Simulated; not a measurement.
**C₅H₅F₃: reading failed and doubtful runs**

Aim: try 3 inputs for C₅H₅F₃ as typed, read how each ends, and find what has to change.

The runs use an electronic-structure code, Gaussian basis; the settings change from run to run.

### 1 The molecule

An earlier PBE0-D4 in a triple-zeta def2 set relaxation fixed the geometry.

SMILES `FC1=CCCC1(F)F`, 13 atoms, charge 0, spin multiplicity 1.

Atoms are counted from 1 here; the program's logs count them from 0.

Bond lengths: F1–C2 1.323 Å, C2–C3 1.322 Å, C2–C6 1.495 Å, C3–C4 1.497 Å, C3–H9 1.082 Å, C4–C5 1.540 Å, C4–H10 1.094 Å, C4–H11 1.093 Å, C5–C6 1.521 Å, C5–H12 1.089 Å, C5–H13 1.090 Å, C6–F7 1.365 Å, C6–F8 1.360 Å. Angles: F1–C2–C3 127.6°, F1–C2–C6 119.2°, C3–C2–C6 113.2°, C2–C3–C4 110.9°, C2–C3–H9 124.9°, C4–C3–H9 124.2°, C3–C4–C5 104.6°, C3–C4–H10 110.6°, C3–C4–H11 111.8°, C5–C4–H10 111.7°, C5–C4–H11 111.7°, H10–C4–H11 106.6°, C4–C5–C6 106.1°, C4–C5–H12 113.4°, C4–C5–H13 110.9°, C6–C5–H12 110.1°, C6–C5–H13 108.0°, H12–C5–H13 108.2° and more.

Coordinates:

```csv
atom,x (Å),y (Å),z (Å)
F1,-1.4533,-0.6395,2.0904
C2,-0.7108,-0.4411,1.0138
C3,-0.2123,-1.3551,0.1987
C4,0.6035,-0.7191,-0.8829
C5,0.3826,0.7933,-0.6958
C6,-0.3204,0.9542,0.6433
F7,0.4940,1.4963,1.5957
F8,-1.3960,1.7831,0.5743
H9,-0.3505,-2.4226,0.3079
H10,1.6589,-0.9896,-0.7789
H11,0.2927,-1.0537,-1.8759
H12,1.3069,1.3697,-0.7057
H13,-0.2747,1.1893,-1.4701
```

### 2 Try 1

Input file in.yaml:

```yaml
crystal:
  periodic: [false, false, false]
  atoms:
    - {symbol: F, position_ang: [-1.453254, -0.639504, 2.090382]}
    - {symbol: C, position_ang: [-0.710835, -0.441077, 1.013835]}
    - {symbol: C, position_ang: [-0.212267, -1.355064, 0.198674]}
    - {symbol: C, position_ang: [0.603480, -0.719134, -0.882860]}
    - {symbol: C, position_ang: [0.382570, 0.793337, -0.695810]}
    - {symbol: C, position_ang: [-0.320389, 0.954150, 0.643297]}
    - {symbol: F, position_ang: [0.493995, 1.496254, 1.595656]}
    - {symbol: F, position_ang: [-1.396041, 1.783143, 0.574337]}
    - {symbol: H, position_ang: [-0.350509, -2.422627, 0.307889]}
    - {symbol: H, position_ang: [1.658870, -0.989559, -0.778908]}
    - {symbol: H, position_ang: [0.292695, -1.053690, -1.875929]}
    - {symbol: H, position_ang: [1.306891, 1.369724, -0.705742]}
    - {symbol: H, position_ang: [-0.274705, 1.189345, -1.470121]}
basis:
  gaussian: {orbitals: "6-31++G**"}
magnetization: {spin_polarized: true, initial_magnetization: 2}
hamiltonian: {xc: {name: HF}}
correlation: {method: mp2, frozen_orbitals: {F: 9}}
output: {forces: true}
```

Started as:

```
> dft run in.yaml --threads 4 --pin off --events-out ev --progress --plain --max-ram 11315MiB
```

The program printed:

```text
Functional definition: HF
  name "HF"
  cite "Fock, Z. Phys. 61, 126 (1930) doi:10.1007/BF01340294"
  parent pbe
  exchange = exact_x
  correlation = 0
Error: "frozen_orbitals" has no count for C
```

It took 0.05 s on 4 threads of Arm Neoverse V2, shared host.

Diagnosis: Refused before any calculation. Frozen orbitals are typed for one element alone, and the program wants a count for each. It also asks for charge 0 and multiplicity 3, another species or state than the molecule above. To mend it, leave frozen_orbitals out, or give every element a count that its core really has, and set charge and spin to those of the species named.

### 3 Try 2

Input file in.yaml:

```yaml
crystal:
  periodic: [false, false, false]
  atoms:
    - {symbol: F, position_ang: [-1.453254, -0.639504, 2.090382]}
    - {symbol: C, position_ang: [-0.710835, -0.441077, 1.013835]}
    - {symbol: C, position_ang: [-0.212267, -1.355064, 0.198674]}
    - {symbol: C, position_ang: [0.603480, -0.719134, -0.882860]}
    - {symbol: C, position_ang: [0.382570, 0.793337, -0.695810]}
    - {symbol: C, position_ang: [-0.320389, 0.954150, 0.643297]}
    - {symbol: F, position_ang: [0.493995, 1.496254, 1.595656]}
    - {symbol: F, position_ang: [-1.396041, 1.783143, 0.574337]}
    - {symbol: H, position_ang: [-0.350509, -2.422627, 0.307889]}
    - {symbol: H, position_ang: [1.658870, -0.989559, -0.778908]}
    - {symbol: H, position_ang: [0.292695, -1.053690, -1.875929]}
    - {symbol: H, position_ang: [1.306891, 1.369724, -0.705742]}
    - {symbol: H, position_ang: [-0.274705, 1.189345, -1.470121]}
basis:
  gaussian: {orbitals: "6-31++G**"}
total_charge: 1
magnetization: {spin_polarized: true, initial_magnetization: 1}
hamiltonian: {xc: {name: HF}, dispersion: d2}
accuracy: high
output: {forces: true}
```

Same command.

The program printed:

```text
Error: YAML parse error: error: line 21 column 43: hamiltonian.dispersion: `d2` is not `none`, `rvv10`, `d3bj`, `d3bjatm`, `d4` or a map `{method: …, s8: …, a1: …, a2_bohr: …}` (numbers without units, a2 in bohr) or `{method: …, functional: …}`
  --> <input>:21:43
   |
19 | total_charge: 1
20 | magnetization: {spin_polarized: true, initial_magnetization: 1}
21 | hamiltonian: {xc: {name: HF}, dispersion: d2}
   |                                           ^ hamiltonian.dispersion: `d2` is not `none`, `rvv10`, `d3bj`, `d3bjatm`, `d4` or a map `{method: …, s8: …, a1: …, a2_bohr: …}` (numbers without units, a2 in bohr) or `{method: …, functional: …}`
22 | accuracy: high
23 | output: {forces: true}
   |
```

It took 0.05 s on 4 threads of Arm Neoverse V2, shared host.

**Diagnosis.** The program refused the input. d2 isn't among the dispersion terms that the program offers. It also asks for charge 1 and multiplicity 2, another species or state than the molecule above. Cure: name d3bj, d3bjatm, d4 or rvv10, or leave the key out, and set charge and spin to those of the species named.

### 4 Try 3

Input file in.yaml:

```yaml
crystal:
  periodic: [false, false, false]
  atoms:
    - {symbol: F, position_ang: [-1.453254, -0.639504, 2.090382]}
    - {symbol: C, position_ang: [-0.710835, -0.441077, 1.013835]}
    - {symbol: C, position_ang: [-0.212267, -1.355064, 0.198674]}
    - {symbol: C, position_ang: [0.603480, -0.719134, -0.882860]}
    - {symbol: C, position_ang: [0.382570, 0.793337, -0.695810]}
    - {symbol: C, position_ang: [-0.320389, 0.954150, 0.643297]}
    - {symbol: F, position_ang: [0.493995, 1.496254, 1.595656]}
    - {symbol: F, position_ang: [-1.396041, 1.783143, 0.574337]}
    - {symbol: H, position_ang: [-0.350509, -2.422627, 0.307889]}
    - {symbol: H, position_ang: [1.658870, -0.989559, -0.778908]}
    - {symbol: H, position_ang: [0.292695, -1.053690, -1.875929]}
    - {symbol: H, position_ang: [1.306891, 1.369724, -0.705742]}
    - {symbol: H, position_ang: [-0.274705, 1.189345, -1.470121]}
basis:
  gaussian: {orbitals: def2-TZVPP}
total_charge: 1
magnetization: {spin_polarized: true, initial_magnetization: 1}
hamiltonian: {xc: {name: M06-2X}}
```

Same command.

The program printed:

```text
Error: YAML parse error: error: line 21 column 19: hamiltonian.xc: no functional is named "M06-2X"; the names, which are not case-sensitive, are SVWN5, SPW92, PBE, PBE0, PBEsol, revPBE, revPBE0, RPBE, rPW86-PBE, HSE06, wPBEh, LC-wPBE, HISS, HF, BLYP, B3LYP, B3LYP5, BHLYP, CAM-B3LYP, r2SCAN, r2SCANh, r2SCAN0, r2SCAN50, B97, wB97, wB97X, wB97X-V, B97M-V, wB97M-V, B2PLYP, B2GP-PLYP, PBE0-DH, PBE-QIDH
  --> <input>:21:19
   |
19 | total_charge: 1
20 | magnetization: {spin_polarized: true, initial_magnetization: 1}
21 | hamiltonian: {xc: {name: M06-2X}}
   |                   ^ hamiltonian.xc: no functional is named "M06-2X"; the names, which are not case-sensitive, are SVWN5, SPW92, PBE, PBE0, PBEsol, revPBE, revPBE0, RPBE, rPW86-PBE, HSE06, wPBEh, LC-wPBE, HISS, HF, BLYP, B3LYP, B3LYP5, BHLYP, CAM-B3LYP, r2SCAN, r2SCANh, r2SCAN0, r2SCAN50, B97, wB97, wB97X, wB97X-V, B97M-V, wB97M-V, B2PLYP, B2GP-PLYP, PBE0-DH, PBE-QIDH
```

Wall time 0.05 s (4 threads of Arm Neoverse V2, shared host).

**Diagnosis.** Refused before any calculation. The method's name isn't one that the program takes here. It also asks for charge 1 and multiplicity 2, another species or state than the molecule above. Cure: name a functional that the program knows, and set charge and spin to those of the species named.

### 5 Summary

```csv
try,level,ended,cause,time
1,MP2/6-31++G**,refused,"frozen orbitals are typed for one element alone, and the program wants a count for each",0.05 s
2,HF/6-31++G**,refused,d2 isn't among the dispersion terms that the program offers,0.05 s
3,M06-2X/def2-TZVPP,refused,the method's name isn't one that the program takes here,0.05 s
```

**Reading.** 3 refused. A refusal costs next to no computing time.
